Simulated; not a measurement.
**TePd: Wannier runs under varied settings**

Aim: run 4 Wannier inputs for TePd as typed, and read from each log whether it ends well.

Method: plane waves, PAW; the settings change from run to run, as each input shows.

1 further run of the same task is left out (it didn't finish). Runs told in other sessions of the task aren't counted.

## (1) The structure to begin with

The structure is hexagonal, space group P6_3/mmc (No. 194). The conventional cell has a = 4.181 Å, b = 4.181 Å, c = 5.736 Å, α = 90.00°, β = 90.00°, γ = 120.00°. Te (site symmetry -6m2) is surrounded by 6 Pd at 2.81 Å. Pd (site symmetry -3m) is surrounded by 6 Te at 2.81 Å and 2 Pd at 2.87 Å.

Coordinates:

```xyz
4
Lattice="4.1809 0.0000 0.0000 -2.0905 3.6208 0.0000 0.0000 0.0000 5.7358" Properties=species:S:1:pos:R:3 pbc="T T T"
Te    0.0000    2.4139    1.4340
Te    2.0905    1.2069    4.3019
Pd    0.0000    0.0000    0.0000
Pd    0.0000    0.0000    2.8679
```

The cell was relaxed beforehand with r2SCAN; those runs aren't shown. No run includes spin-orbit coupling, which matters for Te.

## (2) Try 1

Input file input.yaml:

```yaml
crystal:
  lattice:
    - [4.1809370345, 0.0, 0.0]
    - [-2.0904685172, 3.6207976835, 0.0]
    - [0.0, 0.0, 5.7358145685]
  atoms:
    - { symbol: Te, position: [0.3333333333, 0.6666666667, 0.25] }
    - { symbol: Te, position: [0.6666666667, 0.3333333333, 0.75] }
    - { symbol: Pd, position: [0.0, 0.0, 0.0] }
    - { symbol: Pd, position: [0.0, 0.0, 0.5] }
kpoints:
  mp_grid: { grid: [6, 6, 4] }
  band_path:
    path:
      - [[0.0, 0.0, 0.0], [0.5, -1.208277515356e-17, 1.241503093735e-36], [0.3333333333333, 0.3333333333333, 8.27668729157e-37], [0.0, 0.0, 0.0], [-4.708636843132e-53, 2.354318421566e-53, 0.5], [0.5, -1.208277515356e-17, 0.5], [0.3333333333333, 0.3333333333333, 0.5], [-4.708636843132e-53, 2.354318421566e-53, 0.5]]
      - [[0.5, -1.208277515356e-17, 0.5], [0.5, -1.208277515356e-17, 1.241503093735e-36]]
      - [[0.3333333333333, 0.3333333333333, 0.5], [0.3333333333333, 0.3333333333333, 8.27668729157e-37]]
    npoints: 10
hamiltonian:
  xc: pbe
scf:
  occupations: { method: fermi_dirac, width: 0.02 }
  n_extra_bands: 16
output:
  forces: false
  stress: false
  eigenvalues: true
  wannier:
    kmesh: [6, 6, 4]
    projections:
      - { species: Pd, l: s, shell: 5 }
      - { species: Pd, l: p, shell: 5 }
      - { species: Te, l: s, shell: 5 }
      - { species: Te, l: p, shell: 5 }
    minimise: true
    write_hr: true
    conv_tol: 1.0e-08
    max_iter: 3000
    disentanglement: { window: [-10.73, 31.27], frozen_window: [8.77, 16.77] }
```

On the command line:

```sh
$ dft run input.yaml --threads 4 --pin off --max-ram 3686MiB --backend cpu --events-out ev --progress --plain --runs-dir out
```

The log of the run:

```text
Warning: RAYON_NUM_THREADS=4 ignored (pool sized by the plan → 4); use --threads N
Pd: the file doesn't list 5s, so it is added from the neutral free atom; the dataset's partial waves leave at most 7.1e-5 of an orbital's norm unspanned inside its sphere
Pd: the file doesn't list 5p, so it is added from the neutral free atom; the dataset's partial waves leave at most 3.5e-4 of an orbital's norm unspanned inside its sphere
scf.n_extra_bands = 16 over 34 filled bands (N_el = 68.0): the run solves 50 bands
Engine: dft, x86_64-unknown-linux-gnu
Pseudopotentials: kind: paw
Pseudopotential: Te, paw, valence charge 16, recommended cutoff 420 eV (normal), Te.paw
Pseudopotential: Pd, paw, valence charge 18, recommended cutoff 420 eV (normal), Pd.paw
Functional definition: PBE
  parameter kappa = 0.804
  parameter beta = 0.06672455060314922
  exchange = pbe_x(kappa = kappa, mu = beta*pi^2/3)
  correlation = pbe_c(beta = beta)
Crystal: 4 atoms, lattice volume = 86.831 Å³
Basis set: ecut = 420 eV, 1669 PW (Γ)
Bands: 50, of which v1, the nominal top of the filled ones, is band 34 counted from 1 (33 counted from 0)
Symmetry: 24 space group operations
Space group: P63/mmc (ITA 194), of the structure as read, at distance tolerance 4.4e-5 Å
k-points: 21 of 144
Non-local potential: Te, projectors of the file, l = 0: 2, l = 1: 2, l = 2: 2, l = 3: 2
Non-local potential: Pd, projectors of the file, l = 0: 2, l = 1: 2, l = 2: 2, l = 3: 1
PAW form: soft (Blöchl's): semilocal exchange-correlation on the pseudo side does not see the compensation charge
PAW one-centre angular grid: Te, 590 points (default); XC on 64 Gauss nodes
PAW one-centre angular grid: Pd, 590 points (default); XC on 64 Gauss nodes
Initial density: superposition of atomic densities (neutral atoms: chi_scale 0, normalization atom), corrected by the library's trained network
Initial wavefunctions: pseudopotential atomic-orbital guess
Functional: x = pbe(κ = 0.804, μ = 0.2195149727645171), c = pbe(β = 0.06672455060314922)
SCF iter   1: F=—  HF=-27906.977848 eV  |F-HF|=—  |Δ(HF+E_count)|=         —  Δρ=3.37e-3  dr2=9.89e-3  ethr=1.77e-3  ⟨swp⟩=6.2  Hψ=4446  notcnv=0  defer=105
preconditioner: auto → LDOS  [metal: Δε(μ)=0.049 eV  Ē_g=12.429 eV  σ=0.020 eV  W_gap=0.45  n_scr=22 (ndim 8)  ℏωp=22.5 eV  f_vac=0.023  D(μ)=6.98/eV (n_scr^D=96)  β→1.0]
SCF iter   2: F=—  HF=-27906.977510 eV  |F-HF|=—  |Δ(HF+E_count)|=   3.38e-4  Δρ=1.09e-3  dr2=1.87e-3  ethr=1.45e-5  ⟨swp⟩=2.0  Hψ=1697  notcnv=0  defer=194
SCF iter   3: F=—  HF=-27906.977349 eV  |F-HF|=—  |Δ(HF+E_count)|=   1.61e-4  Δρ=9.26e-4  dr2=1.06e-3  ethr=2.76e-6  ⟨swp⟩=2.3  Hψ=1374  notcnv=0  defer=194
SCF iter   4: F=—  HF=-27906.977182 eV  |F-HF|=—  |Δ(HF+E_count)|=   1.66e-4  Δρ=2.93e-4  dr2=8.35e-5  ethr=1.56e-6  ⟨swp⟩=2.0  Hψ=1069  notcnv=0  defer=194
SCF iter   5: F=—  HF=-27906.977153 eV  |F-HF|=—  |Δ(HF+E_count)|=   2.92e-5  Δρ=8.07e-5  dr2=6.38e-6  ethr=1.23e-7  ⟨swp⟩=2.6  Hψ=1529  notcnv=0  defer=194
SCF iter   6: F=—  HF=-27906.977154 eV  |F-HF|=—  |Δ(HF+E_count)|=   8.42e-7  Δρ=1.83e-5  dr2=2.76e-7  ethr=9.38e-9  ⟨swp⟩=2.0  Hψ=1180  notcnv=0  defer=194
SCF iter   7: F=-27906.977154 eV  HF=-27906.977154 eV  |F-HF|=1.42e-9  |Δ(HF+E_count)|=   1.41e-8  Δρ=5.52e-6  dr2=1.63e-8  ethr=1.47e-10  ⟨swp⟩=10.8  Hψ=4794  notcnv=0
SCF 1 converged in 7 iterations: F = -27906.977154 eV  dr2 = 1.63e-8
NSCF: frozen V_eff on 93 k-points
NSCF: frozen V_eff on 25 k-points
WARN: eigensolver did not converge (k=23): 1 band(s) unlocked after 20 sweeps at ethr=2.37e-12 eV (storage-precision floor; scheduled 1.00e-12 eV) (lowest unlocked band 49, counted from 0; max residual 1.43e-5 eV among the unlocked bands, 1.43e-5 eV over every band; other slots of this pass that fall short are told together in one closing line; warning suppressed until the next SCF loop or pass starts)
the Wannier pass solved 25 of the 144 points of its mesh, and has the states at the others by symmetry: states obtained by the crystal's operations at points that were solved too leave a residual of 6.01e-11 eV (read by the count's bands and the next), within 5.56e-6 eV
NSCF: frozen V_eff on 25 k-points
the Wannier pass solved 25 of the 144 points of its mesh, and has the states at the others by symmetry: states obtained by the crystal's operations at points that were solved too leave a residual of 6.02e-11 eV (read by the count's bands and the next), within 5.56e-6 eV
SCF converged after 7 iterations
Free energy (F): -27906.977154 eV
Harris-Foulkes:  -27906.977154 eV  (|F-HF|=1.42e-9)
Internal energy: -27906.968097 eV  (E = F + TS)
E sigma→0 (E₀):  -27906.972625 eV
Entropy (-TS):   -0.009057 eV (-2.264 meV/atom)
Fermi energy:    14.381200 eV
--- Per-component energies (eV) ---
  E_band       = -849.005279
  E_kinetic    = 1391.740981
  E_local      = -6634.215880  (includes V_loc(G=0)·N_el)
  E_nonlocal   = -184.599578
  E_hartree    = 3316.347632
  E_xc         = -586.734721
  E_vxc        = -632.726759  (∫ρ·V_xc dr)
  E_paw        = -16827.325040  (= ΣΔE_a)
  E_vpaw       = -1421.896439  (= ΣTr[D̂ρ^β])
  E_aug_tail   = 0.000062  (compensation charges beyond the density's cutoff)
  E_ewald      = -8382.181554
  E_smearing   = -0.009057  (= −TS)
  E_closure    = -0.000000  (closes the sum)
  Σ components = -27906.977154   (vs F -27906.977154, Δ=0.00e0)
--- Band table (eV; the first three rows and the last of 21) ---
  k-point 0: bands = ["-70.1461", "-70.1356", "-35.9520", "-35.9116", "-35.9116", "-35.8980", "-35.8980", "-35.8099", "-23.0687", "-23.0687", "-23.0643", "-23.0641", "-23.0633", "-23.0633", "-23.0617", "-23.0617", "-23.0586", "-23.0586", "1.1624", "3.4061", "8.1115", "9.1836", "9.1836", "10.1177", "10.9048", "10.9048", "11.3249", "11.3249", "12.3079", "12.3079", "13.3985", "13.3985", "14.1159", "14.8931", "16.1718", "16.1718", "16.8954", "17.6398", "19.7138", "19.7138", "22.5398", "22.5398", "22.9384", "23.4697", "24.1832", "24.1832", "24.7625", "24.7625", "24.8702", "25.2397"]
  k-point 1: bands = ["-70.1446", "-70.1372", "-35.9313", "-35.9096", "-35.9096", "-35.9000", "-35.9000", "-35.8308", "-23.0676", "-23.0676", "-23.0642", "-23.0641", "-23.0637", "-23.0637", "-23.0616", "-23.0616", "-23.0595", "-23.0595", "1.3917", "2.9049", "8.8919", "9.3928", "9.3928", "10.3465", "10.8208", "10.8208", "11.0529", "11.0529", "11.9290", "11.9290", "13.4256", "13.6748", "14.1860", "14.1860", "15.9580", "15.9580", "17.6152", "18.6378", "19.8390", "19.8390", "21.4811", "21.4811", "22.0421", "22.4588", "24.0843", "24.8639", "24.8639", "26.2659", "26.2659", "26.5349"]
  k-point 2: bands = ["-70.1409", "-70.1409", "-35.9048", "-35.9048", "-35.9048", "-35.9048", "-35.8812", "-35.8812", "-23.0652", "-23.0652", "-23.0652", "-23.0652", "-23.0641", "-23.0641", "-23.0610", "-23.0610", "-23.0610", "-23.0610", "2.0359", "2.0359", "9.9874", "9.9874", "9.9874", "9.9874", "10.2606", "10.2606", "11.4426", "11.4426", "11.4426", "11.4426", "12.6285", "12.6285", "15.2658", "15.2658", "15.2658", "15.2658", "18.8963", "18.8963", "20.3648", "20.3648", "20.3648", "20.3648", "21.2208", "21.2208", "25.8545", "25.8545", "26.6938", "26.6938", "26.6938", "26.6938"]
  k-point 20: bands = ["-70.1408", "-70.1408", "-35.9062", "-35.9062", "-35.9058", "-35.9058", "-35.8811", "-35.8811", "-23.0669", "-23.0669", "-23.0642", "-23.0642", "-23.0615", "-23.0615", "-23.0611", "-23.0611", "-23.0597", "-23.0597", "2.8360", "2.8360", "8.8881", "8.8881", "9.5121", "9.5121", "10.2228", "10.2228", "11.5251", "11.5251", "11.5607", "11.5607", "12.1793", "12.1793", "12.5346", "12.5346", "16.4449", "16.4449", "19.7270", "19.7270", "19.9714", "19.9714", "22.5381", "22.5381", "22.7098", "22.7098", "24.4044", "24.4044", "28.9606", "28.9606", "29.7990", "29.7990"]
Error: a combination of the trial orbitals is all but absent from the optimal subspace at ik = 0: its weight there is 3.6e-15 of the largest combination's or less, which the computation cannot tell from zero, so that the projections give no starting gauge (the trial orbitals are those of output.wannier.projections, and ik = 0 is k-point 1 of the .win and .amn files); move output.wannier.disentanglement.frozen_window, whose bands are always kept in the subspace
```

Run time: 19 s. Hardware: 4 threads of Intel Xeon Platinum 8259CL at 2.50GHz (Skylake/Cascade Lake), shared host; peak memory 0.67 GiB.

Diagnosis: It ended in an error. Some combination of the trial orbitals has almost no weight, at one k point, in the states chosen from the window. Fix: choose trial orbitals that match the bands, or move the windows as the message advises.

## (3) Try 2

Changes to input.yaml since step 2:

```diff
@@ -28,3 +28,3 @@
   wannier:
-    kmesh: [6, 6, 4]
+    kmesh: [6, 6, 2]
     projections:
```

On the command line:

```sh
$ dft run input.yaml --threads 4 --pin off --max-ram 3686MiB --backend cpu --events-out ev --progress --plain --runs-dir out
```

The log of the run:

```text
Warning: RAYON_NUM_THREADS=4 ignored (pool sized by the plan → 4); use --threads N
Pd: the file doesn't list 5s, so it is added from the neutral free atom; the dataset's partial waves leave at most 7.1e-5 of an orbital's norm unspanned inside its sphere
Pd: the file doesn't list 5p, so it is added from the neutral free atom; the dataset's partial waves leave at most 3.5e-4 of an orbital's norm unspanned inside its sphere
scf.n_extra_bands = 16 over 34 filled bands (N_el = 68.0): the run solves 50 bands
Engine: dft, x86_64-unknown-linux-gnu
Pseudopotentials: kind: paw
Pseudopotential: Te, paw, valence charge 16, recommended cutoff 420 eV (normal), Te.paw
Pseudopotential: Pd, paw, valence charge 18, recommended cutoff 420 eV (normal), Pd.paw
Functional definition: PBE
  parameter kappa = 0.804
  parameter beta = 0.06672455060314922
  exchange = pbe_x(kappa = kappa, mu = beta*pi^2/3)
  correlation = pbe_c(beta = beta)
Crystal: 4 atoms, lattice volume = 86.831 Å³
Basis set: ecut = 420 eV, 1669 PW (Γ)
Bands: 50, of which v1, the nominal top of the filled ones, is band 34 counted from 1 (33 counted from 0)
Symmetry: 24 space group operations
Space group: P63/mmc (ITA 194), of the structure as read, at distance tolerance 4.4e-5 Å
k-points: 21 of 144
Non-local potential: Te, projectors of the file, l = 0: 2, l = 1: 2, l = 2: 2, l = 3: 2
Non-local potential: Pd, projectors of the file, l = 0: 2, l = 1: 2, l = 2: 2, l = 3: 1
PAW form: soft (Blöchl's): semilocal exchange-correlation on the pseudo side does not see the compensation charge
PAW one-centre angular grid: Te, 590 points (default); XC on 64 Gauss nodes
PAW one-centre angular grid: Pd, 590 points (default); XC on 64 Gauss nodes
Initial density: superposition of atomic densities (neutral atoms: chi_scale 0, normalization atom), corrected by the library's trained network
Initial wavefunctions: pseudopotential atomic-orbital guess
Functional: x = pbe(κ = 0.804, μ = 0.2195149727645171), c = pbe(β = 0.06672455060314922)
SCF iter   1: F=—  HF=-27906.977848 eV  |F-HF|=—  |Δ(HF+E_count)|=         —  Δρ=3.37e-3  dr2=9.89e-3  ethr=1.77e-3  ⟨swp⟩=6.2  Hψ=4446  notcnv=0  defer=105
preconditioner: auto → LDOS  [metal: Δε(μ)=0.049 eV  Ē_g=12.429 eV  σ=0.020 eV  W_gap=0.45  n_scr=22 (ndim 8)  ℏωp=22.5 eV  f_vac=0.023  D(μ)=6.98/eV (n_scr^D=96)  β→1.0]
SCF iter   2: F=—  HF=-27906.977510 eV  |F-HF|=—  |Δ(HF+E_count)|=   3.38e-4  Δρ=1.09e-3  dr2=1.87e-3  ethr=1.45e-5  ⟨swp⟩=2.0  Hψ=1697  notcnv=0  defer=194
SCF iter   3: F=—  HF=-27906.977349 eV  |F-HF|=—  |Δ(HF+E_count)|=   1.61e-4  Δρ=9.26e-4  dr2=1.06e-3  ethr=2.76e-6  ⟨swp⟩=2.3  Hψ=1374  notcnv=0  defer=194
SCF iter   4: F=—  HF=-27906.977182 eV  |F-HF|=—  |Δ(HF+E_count)|=   1.66e-4  Δρ=2.93e-4  dr2=8.35e-5  ethr=1.56e-6  ⟨swp⟩=2.0  Hψ=1069  notcnv=0  defer=194
SCF iter   5: F=—  HF=-27906.977153 eV  |F-HF|=—  |Δ(HF+E_count)|=   2.92e-5  Δρ=8.07e-5  dr2=6.38e-6  ethr=1.23e-7  ⟨swp⟩=2.6  Hψ=1529  notcnv=0  defer=194
SCF iter   6: F=—  HF=-27906.977154 eV  |F-HF|=—  |Δ(HF+E_count)|=   8.42e-7  Δρ=1.83e-5  dr2=2.76e-7  ethr=9.38e-9  ⟨swp⟩=2.0  Hψ=1180  notcnv=0  defer=194
SCF iter   7: F=-27906.977154 eV  HF=-27906.977154 eV  |F-HF|=1.42e-9  |Δ(HF+E_count)|=   1.41e-8  Δρ=5.52e-6  dr2=1.63e-8  ethr=1.47e-10  ⟨swp⟩=10.8  Hψ=4794  notcnv=0
SCF 1 converged in 7 iterations: F = -27906.977154 eV  dr2 = 1.63e-8
NSCF: frozen V_eff on 93 k-points
NSCF: frozen V_eff on 18 k-points
the Wannier pass solved 18 of the 72 points of its mesh, and has the states at the others by symmetry: states obtained by the crystal's operations at points that were solved too leave a residual of 6.02e-11 eV (read by the count's bands and the next), within 8.33e-6 eV
NSCF: frozen V_eff on 18 k-points
the Wannier pass solved 18 of the 72 points of its mesh, and has the states at the others by symmetry: states obtained by the crystal's operations at points that were solved too leave a residual of 6.02e-11 eV (read by the count's bands and the next), within 8.33e-6 eV
SCF converged after 7 iterations
Free energy (F): -27906.977154 eV
Harris-Foulkes:  -27906.977154 eV  (|F-HF|=1.42e-9)
Internal energy: -27906.968097 eV  (E = F + TS)
E sigma→0 (E₀):  -27906.972625 eV
Entropy (-TS):   -0.009057 eV (-2.264 meV/atom)
Fermi energy:    14.381200 eV
--- Per-component energies (eV) ---
  E_band       = -849.005279
  E_kinetic    = 1391.740981
  E_local      = -6634.215880  (includes V_loc(G=0)·N_el)
  E_nonlocal   = -184.599578
  E_hartree    = 3316.347632
  E_xc         = -586.734721
  E_vxc        = -632.726759  (∫ρ·V_xc dr)
  E_paw        = -16827.325040  (= ΣΔE_a)
  E_vpaw       = -1421.896439  (= ΣTr[D̂ρ^β])
  E_aug_tail   = 0.000062  (compensation charges beyond the density's cutoff)
  E_ewald      = -8382.181554
  E_smearing   = -0.009057  (= −TS)
  E_closure    = -0.000000  (closes the sum)
  Σ components = -27906.977154   (vs F -27906.977154, Δ=0.00e0)
--- Band table (eV; the first three rows and the last of 21) ---
  k-point 0: bands = ["-70.1461", "-70.1356", "-35.9520", "-35.9116", "-35.9116", "-35.8980", "-35.8980", "-35.8099", "-23.0687", "-23.0687", "-23.0643", "-23.0641", "-23.0633", "-23.0633", "-23.0617", "-23.0617", "-23.0586", "-23.0586", "1.1624", "3.4061", "8.1115", "9.1836", "9.1836", "10.1177", "10.9048", "10.9048", "11.3249", "11.3249", "12.3079", "12.3079", "13.3985", "13.3985", "14.1159", "14.8931", "16.1718", "16.1718", "16.8954", "17.6398", "19.7138", "19.7138", "22.5398", "22.5398", "22.9384", "23.4697", "24.1832", "24.1832", "24.7625", "24.7625", "24.8702", "25.2397"]
  k-point 1: bands = ["-70.1446", "-70.1372", "-35.9313", "-35.9096", "-35.9096", "-35.9000", "-35.9000", "-35.8308", "-23.0676", "-23.0676", "-23.0642", "-23.0641", "-23.0637", "-23.0637", "-23.0616", "-23.0616", "-23.0595", "-23.0595", "1.3917", "2.9049", "8.8919", "9.3928", "9.3928", "10.3465", "10.8208", "10.8208", "11.0529", "11.0529", "11.9290", "11.9290", "13.4256", "13.6748", "14.1860", "14.1860", "15.9580", "15.9580", "17.6152", "18.6378", "19.8390", "19.8390", "21.4811", "21.4811", "22.0421", "22.4588", "24.0843", "24.8639", "24.8639", "26.2659", "26.2659", "26.5349"]
  k-point 2: bands = ["-70.1409", "-70.1409", "-35.9048", "-35.9048", "-35.9048", "-35.9048", "-35.8812", "-35.8812", "-23.0652", "-23.0652", "-23.0652", "-23.0652", "-23.0641", "-23.0641", "-23.0610", "-23.0610", "-23.0610", "-23.0610", "2.0359", "2.0359", "9.9874", "9.9874", "9.9874", "9.9874", "10.2606", "10.2606", "11.4426", "11.4426", "11.4426", "11.4426", "12.6285", "12.6285", "15.2658", "15.2658", "15.2658", "15.2658", "18.8963", "18.8963", "20.3648", "20.3648", "20.3648", "20.3648", "21.2208", "21.2208", "25.8545", "25.8545", "26.6938", "26.6938", "26.6938", "26.6938"]
  k-point 20: bands = ["-70.1408", "-70.1408", "-35.9062", "-35.9062", "-35.9058", "-35.9058", "-35.8811", "-35.8811", "-23.0669", "-23.0669", "-23.0642", "-23.0642", "-23.0615", "-23.0615", "-23.0611", "-23.0611", "-23.0597", "-23.0597", "2.8360", "2.8360", "8.8881", "8.8881", "9.5121", "9.5121", "10.2228", "10.2228", "11.5251", "11.5251", "11.5607", "11.5607", "12.1793", "12.1793", "12.5346", "12.5346", "16.4449", "16.4449", "19.7270", "19.7270", "19.9714", "19.9714", "22.5381", "22.5381", "22.7098", "22.7098", "24.4044", "24.4044", "28.9606", "28.9606", "29.7990", "29.7990"]
Error: a combination of the trial orbitals is all but absent from the optimal subspace at ik = 0: its weight there is 3.6e-15 of the largest combination's or less, which the computation cannot tell from zero, so that the projections give no starting gauge (the trial orbitals are those of output.wannier.projections, and ik = 0 is k-point 1 of the .win and .amn files); move output.wannier.disentanglement.frozen_window, whose bands are always kept in the subspace
```

Wall time 14 s (4 threads of Intel Xeon Platinum 8259CL at 2.50GHz (Skylake/Cascade Lake), shared host); peak memory 0.53 GiB.

**Diagnosis.** It ended in an error. Some combination of the trial orbitals has almost no weight, at one k point, in the states chosen from the window. Cure: choose trial orbitals that match the bands, or move the windows as the message advises.

[end of part 1 of 2]
